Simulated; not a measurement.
# MoC (triplet): correlated methods under varied settings at distance Mo1–C2 = 3.575 Å

Aim: run MoC (triplet) at one geometry under a spread of methods and options, and see what each costs and gives.

The runs use an electronic-structure code, Gaussian basis; the settings change from run to run.

34 further runs of the same task are left out: 9 for a known fault of the program, 20 that didn't finish, 5 set aside as unsound or not needed.

**1. The geometry**

The geometry derives from a PBE0/def2-TZVP stationary point (not a proven minimum). One bond is set to the value named and the two fragments are kept rigid. No spin-orbit coupling is included. Elements past krypton take def2 core potentials.

2 atoms, charge 0, spin multiplicity 3.

Atoms are counted from 1 here; the program's logs count them from 0.

No contacts short enough for the rule that draws bonds.

**2. MP2 on ROHF/def2-SVP**

File in.yaml:

```yaml
crystal:
  periodic: [false, false, false]
  atoms:
    - {symbol: Mo, position_ang: [0.000000, 0.000000, 0.000000]}
    - {symbol: C, position_ang: [0.000000, 0.000000, 3.575000]}
basis:
  gaussian: {orbitals: def2-SVP}
magnetization: {spin_polarized: false, initial_magnetization: 2}
correlation: {method: mp2, electrons: outside_noble_gas}
accuracy: high
```

Launch:

```
> dft run in.yaml --threads 1 --pin off --events-out ev --progress --plain --max-ram 2393MiB
```

The log of the run:

```text
Functional definition: HF
  name "HF"
  cite "Fock, Z. Phys. 61, 126 (1930) doi:10.1007/BF01340294"
  parent pbe
  exchange = exact_x
  correlation = 0
848 factors; integrals over basis functions are off by at most 3.1e-9 eV
mean field evaluation 1: about -2835.2917 eV, gradient 4.9e1 eV
mean field evaluation 2: about -2835.3032 eV, gradient 4.9e1 eV
mean field evaluation 4: about -2817.2700 eV, gradient 8.1e1 eV
mean field evaluation 8: about -2854.9723 eV, gradient 5.5e0 eV
mean field evaluation 16: about -2855.3215 eV, gradient 1.1e-5 eV
mean field evaluation 32: about -2855.3223 eV, gradient 3.2e-1 eV
mean field evaluation 64: about -2855.3950 eV, gradient 3.9e-1 eV
mean field evaluation 96: about -2855.3955 eV, gradient 4.8e-5 eV
mean field evaluation 128: about -2855.3775 eV, gradient 6.1e-1 eV
mean field evaluation 160: about -2855.3661 eV, gradient 3.4e-1 eV
mean field evaluation 192: about -2855.3940 eV, gradient 6.9e-1 eV
mean field evaluation 224: about -2853.3387 eV, gradient 2.0e1 eV
mean field evaluation 256: about -2855.7763 eV, gradient 2.0e-2 eV
mean field evaluation 288: about -2855.7763 eV, gradient 1.3e-8 eV
mean field evaluation 320: about -2855.3036 eV, gradient 2.7e-8 eV
mean field evaluation 352: about -2856.6702 eV, gradient 4.3e-4 eV
mean field evaluation 384: about -2856.6446 eV, gradient 4.2e-2 eV
mean field evaluation 416: about -2856.6376 eV, gradient 4.1e-1 eV
mean field evaluation 448: about -2856.6334 eV, gradient 1.1e0 eV
mean field evaluation 480: about -2856.5654 eV, gradient 3.4e-1 eV
mean field evaluation 512: about -2855.9795 eV, gradient 1.6e0 eV
mean field evaluation 544: about -2856.6688 eV, gradient 1.7e-1 eV
mean field evaluation 576: about -2856.6691 eV, gradient 3.8e-2 eV
mean field evaluation 608: about -2856.6701 eV, gradient 9.3e-2 eV
mean field evaluation 640: about -2856.6694 eV, gradient 8.2e-2 eV
mean field evaluation 672: about -2856.5369 eV, gradient 1.2e0 eV
mean field evaluation 704: about -2855.3392 eV, gradient 1.5e-1 eV
mean field evaluation 736: about -2855.3941 eV, gradient 1.6e-2 eV
mean field evaluation 768: about -2855.3620 eV, gradient 5.5e-2 eV
mean field evaluation 800: about -2855.3037 eV, gradient 4.1e0 eV
mean field evaluation 832: about -2855.3804 eV, gradient 5.3e-1 eV
mean field evaluation 864: about -2856.6701 eV, gradient 9.5e-2 eV
mean field evaluation 896: about -2856.6602 eV, gradient 1.3e0 eV
mean field evaluation 928: about -2855.3081 eV, gradient 5.6e-1 eV
mean field evaluation 960: about -2855.2912 eV, gradient 7.9e0 eV
mean field evaluation 992: about -2853.8539 eV, gradient 1.4e1 eV
mean field evaluation 1024: about -2854.7383 eV, gradient 1.2e0 eV
mean field evaluation 1056: about -2855.2858 eV, gradient 2.6e-1 eV
mean field evaluation 1088: about -2856.6485 eV, gradient 2.1e-7 eV
mean field evaluation 1120: about -2856.6700 eV, gradient 1.0e-2 eV
mean field evaluation 1152: about -2853.5215 eV, gradient 1.3e0 eV
mean field evaluation 1184: about -2853.5357 eV, gradient 1.9e-1 eV
mean field evaluation 1216: about -2855.0690 eV, gradient 1.1e-1 eV
mean field -2856.67017126 eV, -104.9806924732 hartree, gradient 2.1e-8 eV, S^2 2.000000; 42 other end points of the search recorded, 0 dependent functions left out
mean field evaluation 1248: about -2856.3156 eV, gradient 4.1e0 eV
mean field evaluation 1280: about -2860.8477 eV, gradient 6.2e-1 eV
unrestricted determinant -2861.08904412 eV, -105.1430830554 hartree, S^2 5.0085
5 core orbitals not correlated: weight in the atoms' cores, before any rotation towards them, 1.000 or more for the frozen orbitals, at most 0.000 for the correlated occupied ones
reference -2856.67017126 eV, -104.9806924732 hartree; 6, 4 occupied and 34, 36 virtual orbitals, 848 factors
second order -3.62988799 eV of doubles, -0.08022523 eV of singles
WARN: the method's energy lies above the unrestricted determinant's, so it is not that of the lowest state
Total energy: -2860.38028448 eV, -105.1170366191 hartree
```

Wall time 28 s (1 thread of Arm Neoverse V1, shared host).

The report marks this result as in doubt.

**3. HF/def2-SVP**

Changes to in.yaml since step 2:

```diff
@@ -8,3 +8,4 @@
 magnetization: {spin_polarized: false, initial_magnetization: 2}
-correlation: {method: mp2, electrons: outside_noble_gas}
+hamiltonian: {xc: hf}
 accuracy: high
+output: {forces: true, orbitals: {seedname: orbitals}}
```

Same command.

The log of the run:

```text
Functional definition: HF
  name "HF"
  cite "Fock, Z. Phys. 61, 126 (1930) doi:10.1007/BF01340294"
  parent pbe
  exchange = exact_x
  correlation = 0
848 factors; integrals over basis functions are off by at most 3.1e-9 eV
mean field evaluation 1: about -2835.2917 eV, gradient 4.9e1 eV
mean field evaluation 2: about -2835.3032 eV, gradient 4.9e1 eV
mean field evaluation 4: about -2817.2700 eV, gradient 8.1e1 eV
mean field evaluation 8: about -2854.9723 eV, gradient 5.5e0 eV
mean field evaluation 16: about -2855.3215 eV, gradient 1.1e-5 eV
mean field evaluation 32: about -2855.3223 eV, gradient 3.2e-1 eV
mean field evaluation 64: about -2855.3950 eV, gradient 3.9e-1 eV
mean field evaluation 96: about -2855.3955 eV, gradient 4.8e-5 eV
mean field evaluation 128: about -2855.3775 eV, gradient 6.1e-1 eV
mean field evaluation 160: about -2855.3661 eV, gradient 3.4e-1 eV
mean field evaluation 192: about -2855.3940 eV, gradient 6.9e-1 eV
mean field evaluation 224: about -2854.6964 eV, gradient 6.6e-1 eV
mean field evaluation 256: about -2855.2455 eV, gradient 5.0e-1 eV
mean field evaluation 288: about -2855.3724 eV, gradient 3.2e-1 eV
mean field evaluation 320: about -2855.3770 eV, gradient 8.7e-2 eV
mean field evaluation 352: about -2855.3809 eV, gradient 4.1e-2 eV
mean field evaluation 384: about -2856.5151 eV, gradient 3.3e-8 eV
mean field evaluation 416: about -2856.5211 eV, gradient 8.0e-2 eV
mean field evaluation 448: about -2856.6687 eV, gradient 5.8e-2 eV
mean field evaluation 480: about -2856.5621 eV, gradient 2.0e-1 eV
mean field evaluation 512: about -2856.6485 eV, gradient 9.8e-6 eV
mean field evaluation 544: about -2856.6485 eV, gradient 1.3e-3 eV
mean field evaluation 576: about -2856.6313 eV, gradient 8.0e-1 eV
mean field evaluation 608: about -2855.1273 eV, gradient 1.9e-1 eV
mean field evaluation 640: about -2855.1617 eV, gradient 3.7e-1 eV
mean field evaluation 672: about -2854.7165 eV, gradient 1.3e0 eV
mean field evaluation 704: about -2854.8230 eV, gradient 5.1e-1 eV
mean field evaluation 736: about -2856.6618 eV, gradient 3.8e-2 eV
mean field evaluation 768: about -2856.6462 eV, gradient 3.5e-2 eV
mean field evaluation 800: about -2856.5164 eV, gradient 9.1e-2 eV
mean field evaluation 832: about -2853.8775 eV, gradient 1.4e1 eV
mean field evaluation 864: about -2854.7148 eV, gradient 1.4e0 eV
mean field evaluation 896: about -2856.6452 eV, gradient 2.1e-1 eV
mean field evaluation 928: about -2855.4867 eV, gradient 6.9e0 eV
mean field evaluation 960: about -2854.6123 eV, gradient 1.6e0 eV
mean field evaluation 992: about -2856.6253 eV, gradient 2.7e0 eV
mean field evaluation 1024: about -2835.2888 eV, gradient 4.9e1 eV
mean field evaluation 1056: about -2853.5231 eV, gradient 8.7e-1 eV
mean field evaluation 1088: about -2856.6411 eV, gradient 5.2e-1 eV
mean field evaluation 1120: about -2850.9711 eV, gradient 1.4e1 eV
mean field evaluation 1152: about -2854.9795 eV, gradient 1.2e0 eV
mean field evaluation 1184: about -2855.3707 eV, gradient 1.3e-1 eV
mean field evaluation 1216: about -2850.7334 eV, gradient 2.0e1 eV
mean field evaluation 1248: about -2854.3161 eV, gradient 6.0e0 eV
mean field evaluation 1280: about -2855.0204 eV, gradient 2.7e0 eV
mean field evaluation 1312: about -2855.3102 eV, gradient 1.4e0 eV
mean field -2856.67017126 eV, -104.9806924732 hartree, gradient 1.2e-8 eV, S^2 2.000000; 35 other end points of the search recorded, 0 dependent functions left out
the calculation of the forces begins
reference -2856.67017126 eV, -104.9806924732 hartree; 11, 9 occupied and 34, 36 virtual orbitals, 848 factors
Total energy: -2856.67017126 eV, -104.9806924732 hartree
Atom 0 at     0.000000     0.000000     0.000000 Å, force     0.000000    -0.000000     0.043335 eV/Å
Atom 1 at     0.000000     0.000000     3.575000 Å, force    -0.000000     0.000000    -0.043335 eV/Å
Dipole moment:    -0.000000     0.000000    -0.155489 e Å
```

Run time: 21 s. Hardware: 1 thread of Arm Neoverse V1, shared host.

**4. CCSD(T) on ROHF/def2-mTZVP**

File in.yaml:

```yaml
crystal:
  periodic: [false, false, false]
  atoms:
    - {symbol: Mo, position_ang: [0.000000, 0.000000, 0.000000]}
    - {symbol: C, position_ang: [0.000000, 0.000000, 3.575000]}
basis:
  gaussian: {orbitals: def2-mTZVP}
magnetization: {spin_polarized: false, initial_magnetization: 2}
correlation: {method: ccsd_t, electrons: valence}
scf: {lower_state_search: full}
```

Same command.

The log of the run:

```text
Functional definition: HF
  name "HF"
  cite "Fock, Z. Phys. 61, 126 (1930) doi:10.1007/BF01340294"
  parent pbe
  exchange = exact_x
  correlation = 0
553 factors; integrals over basis functions are off by at most 1.8e-4 eV
mean field evaluation 1: about -2844.2002 eV, gradient 3.8e1 eV
mean field evaluation 2: about -2844.2158 eV, gradient 3.8e1 eV
mean field evaluation 4: about -2852.9317 eV, gradient 1.8e1 eV
mean field evaluation 8: about -2856.5067 eV, gradient 1.8e0 eV
mean field evaluation 16: about -2856.7794 eV, gradient 1.9e-1 eV
mean field evaluation 32: about -2856.8229 eV, gradient 4.7e-1 eV
mean field evaluation 64: about -2857.0280 eV, gradient 2.0e-9 eV
mean field evaluation 96: about -2857.0268 eV, gradient 9.3e-2 eV
mean field evaluation 128: about -2857.0279 eV, gradient 3.2e-2 eV
mean field evaluation 160: about -2858.2886 eV, gradient 1.3e-2 eV
mean field evaluation 192: about -2857.1025 eV, gradient 3.2e-1 eV
mean field evaluation 224: about -2856.3845 eV, gradient 3.5e0 eV
mean field evaluation 256: about -2857.0283 eV, gradient 2.1e-4 eV
mean field evaluation 288: about -2856.9492 eV, gradient 4.0e0 eV
mean field evaluation 320: about -2857.0680 eV, gradient 7.6e-2 eV
mean field evaluation 352: about -2857.0392 eV, gradient 5.6e-4 eV
mean field evaluation 384: about -2856.7211 eV, gradient 1.7e-3 eV
mean field evaluation 416: about -2857.4019 eV, gradient 2.5e-2 eV
mean field evaluation 448: about -2858.2681 eV, gradient 1.2e-1 eV
mean field evaluation 480: about -2858.2622 eV, gradient 5.1e-2 eV
mean field evaluation 512: about -2858.2653 eV, gradient 2.5e-2 eV
mean field evaluation 544: about -2858.2660 eV, gradient 6.3e-3 eV
mean field evaluation 576: about -2858.2730 eV, gradient 5.7e-1 eV
mean field evaluation 608: about -2858.2739 eV, gradient 1.3e-1 eV
mean field evaluation 640: about -2858.2884 eV, gradient 3.0e-2 eV
mean field evaluation 672: about -2858.2859 eV, gradient 2.0e-1 eV
mean field evaluation 704: about -2857.8525 eV, gradient 2.4e0 eV
mean field evaluation 736: about -2857.0422 eV, gradient 3.3e-1 eV
mean field evaluation 768: about -2856.7432 eV, gradient 9.1e-1 eV
mean field evaluation 800: about -2857.1126 eV, gradient 9.5e-2 eV
mean field evaluation 832: about -2857.0017 eV, gradient 1.1e0 eV
mean field evaluation 864: about -2858.2764 eV, gradient 5.7e-1 eV
mean field evaluation 896: about -2858.2874 eV, gradient 1.8e-1 eV
mean field evaluation 928: about -2857.0523 eV, gradient 1.1e-2 eV
mean field evaluation 960: about -2857.1354 eV, gradient 7.6e-2 eV
mean field evaluation 992: about -2856.4301 eV, gradient 5.5e0 eV
mean field evaluation 1024: about -2857.0445 eV, gradient 1.4e0 eV
mean field evaluation 1056: about -2858.1445 eV, gradient 2.1e-1 eV
mean field evaluation 1088: about -2858.1584 eV, gradient 1.3e-1 eV
mean field evaluation 1120: about -2857.0745 eV, gradient 4.3e-1 eV
mean field evaluation 1152: about -2855.5703 eV, gradient 1.4e1 eV
mean field evaluation 1184: about -2855.5442 eV, gradient 8.5e0 eV
mean field evaluation 1216: about -2845.9717 eV, gradient 4.1e1 eV
mean field evaluation 1248: about -2857.0236 eV, gradient 6.7e-2 eV
mean field evaluation 1280: about -2856.8784 eV, gradient 1.4e0 eV
mean field evaluation 1312: about -2857.1182 eV, gradient 5.2e-2 eV
mean field evaluation 1344: about -2857.1192 eV, gradient 4.9e-3 eV
mean field evaluation 1376: about -2856.4130 eV, gradient 1.8e0 eV
mean field evaluation 1408: about -2856.5061 eV, gradient 5.3e-1 eV
mean field evaluation 1440: about -2856.9940 eV, gradient 3.5e-1 eV
mean field evaluation 1472: about -2856.4452 eV, gradient 6.1e-1 eV
mean field evaluation 1504: about -2855.8801 eV, gradient 9.5e0 eV
mean field evaluation 1536: about -2857.8737 eV, gradient 2.5e0 eV
mean field evaluation 1568: about -2856.9524 eV, gradient 3.1e0 eV
mean field evaluation 1600: about -2856.4985 eV, gradient 2.4e-1 eV
mean field evaluation 1632: about -2857.0934 eV, gradient 2.2e-1 eV
mean field evaluation 1664: about -2856.5279 eV, gradient 2.5e-2 eV
[... 203 lines left out ...]
determinant -2856.76437413 eV, -104.9841543648 hartree, with singles and doubles -2865.29427647 eV, -105.2976224942 hartree
determinant -2856.73433970 eV, -104.9830506197 hartree, with singles and doubles -2864.46996702 eV, -105.2673296805 hartree
determinant -2856.72109375 eV, -104.9825638401 hartree, with singles and doubles -2864.41300876 eV, -105.2652365029 hartree
determinant -2856.70911727 eV, -104.9821237129 hartree, with singles and doubles -2864.43953866 eV, -105.2662114589 hartree
determinant -2856.67756125 eV, -104.9809640505 hartree, with singles and doubles -2865.30338487 eV, -105.2979572214 hartree
determinant -2856.67755944 eV, -104.9809639839 hartree, with singles and doubles -2864.38254708 eV, -105.2641170568 hartree
determinant -2856.67635802 eV, -104.9809198324 hartree, with singles and doubles -2863.95859174 eV, -105.2485369854 hartree
determinant -2856.67384493 eV, -104.9808274782 hartree, with singles and doubles -2864.12437126 eV, -105.2546292706 hartree
determinant -2856.66041759 eV, -104.9803340326 hartree, with singles and doubles -2864.34551273 eV, -105.2627560695 hartree
determinant -2856.59260956 eV, -104.9778421335 hartree, with singles and doubles -2864.41211443 eV, -105.2652036371 hartree
determinant -2856.59072919 eV, -104.9777730309 hartree, with singles and doubles -2864.68481434 eV, -105.2752251737 hartree
determinant -2856.57831454 eV, -104.9773168011 hartree, with singles and doubles -2864.43891315 eV, -105.2661884720 hartree
determinant -2856.57731553 eV, -104.9772800881 hartree, with singles and doubles -2864.34790717 eV, -105.2628440636 hartree
determinant -2856.54474077 eV, -104.9760829876 hartree, with singles and doubles -2864.34239426 eV, -105.2626414680 hartree
determinant -2856.52805667 eV, -104.9754698585 hartree, with singles and doubles -2865.02735489 eV, -105.2878133068 hartree
determinant -2856.52781550 eV, -104.9754609955 hartree, with singles and doubles -2865.02752181 eV, -105.2878194411 hartree
determinant -2856.52715903 eV, -104.9754368707 hartree, with singles and doubles -2864.41323501 eV, -105.2652448177 hartree
determinant -2856.51343148 eV, -104.9749323924 hartree, with singles and doubles -2864.29898987 eV, -105.2610463860 hartree
determinant -2856.50956407 eV, -104.9747902678 hartree, with singles and doubles -2864.27879342 eV, -105.2603041804 hartree
determinant -2856.49313054 eV, -104.9741863468 hartree, with singles and doubles -2865.00376555 eV, -105.2869464146 hartree
determinant -2856.49202096 eV, -104.9741455706 hartree, with singles and doubles -2864.31462717 eV, -105.2616210464 hartree
determinant -2856.48233281 eV, -104.9737895376 hartree, with singles and doubles -2864.28090720 eV, -105.2603818603 hartree
determinant -2856.47721154 eV, -104.9736013343 hartree, with singles and doubles -2864.22628544 eV, -105.2583745475 hartree
determinant -2856.47706674 eV, -104.9735960129 hartree, with singles and doubles -2864.22600418 eV, -105.2583642116 hartree
determinant -2856.45404172 eV, -104.9727498593 hartree, with singles and doubles -2864.95017876 eV, -105.2849771365 hartree
determinant -2856.31517701 eV, -104.9676466752 hartree, with singles and doubles -2864.79611860 eV, -105.2793155301 hartree
determinant -2855.28478127 eV, -104.9297803302 hartree, with singles and doubles -2862.98961863 eV, -105.2129278806 hartree
determinant -2855.22663398 eV, -104.9276434566 hartree, with singles and doubles -2864.59586867 eV, -105.2719564809 hartree
determinant -2858.28869089 eV, -105.0401719724 hartree, with singles and doubles -2866.33516676 eV, -105.3358745067 hartree
determinant -2858.26604342 eV, -105.0393396934 hartree, with singles and doubles -2866.29978791 eV, -105.3345743581 hartree
determinant -2858.19232950 eV, -105.0366307568 hartree, with no singles and doubles
determinant -2858.18360294 eV, -105.0363100616 hartree, with singles and doubles -2866.21474340 eV, -105.3314490299 hartree
determinant -2858.16642276 eV, -105.0356787016 hartree, with singles and doubles -2866.19418852 eV, -105.3306936518 hartree
determinant -2858.12802124 eV, -105.0342674717 hartree, with singles and doubles -2866.16030270 eV, -105.3294483709 hartree
unrestricted determinant -2862.93491930 eV, -105.2109177173 hartree, S^2 5.0065
1 core orbitals not correlated: weight in the atoms' cores, before any rotation towards them, 1.000 or more for the frozen orbitals, at most 0.000 for the correlated occupied ones
[... 1 line left out ...]
second order -6.57103127 eV of doubles, -0.07840153 eV of singles
[... 3 lines left out ...]
perturbative correction -0.36277282 eV, -0.0133316554 hartree
WARN: in the space of 9 natural orbitals, full CI finds another state of this spin 2.486 eV below this run's state, or below the method's energy where it doesn't find this run's state
Total energy: -2866.69795998 eV, -105.3492069117 hartree
```

Run time: 5.6 min. Hardware: 1 thread of Arm Neoverse V1, shared host; peak memory 0.33 GiB.

From the report: correlation -8.4093 eV; T1 0.023; largest double amplitude 0.13. The report marks this result as in doubt.

**5. All runs side by side**

 † marks a result that the program doubts.

| level | correlated | functions | energy (eV) | time |
| --- | --- | --- | --- | --- |
| MP2 on ROHF/def2-SVP † | outside noble gas | 45 | -2860.3803 | 28 s |
| HF/def2-SVP |  | 45 | -2856.6702 | 21 s |
| CCSD(T) on ROHF/def2-mTZVP † | valence | 52 | -2866.6980 | 5.6 min |

**6. What came out**

```
quantity                                  value
    runs                                      3
quickest                      HF/def2-SVP, 21 s
 slowest  CCSD(T) on ROHF/def2-mTZVP †, 5.6 min
```

What this shows: Total energies in different bases, with other cores or another treatment of relativity can't be set against each other. CCSD(T) on ROHF/def2-mTZVP † took 16 times as long as HF/def2-SVP; the jobs differ in more than the method.
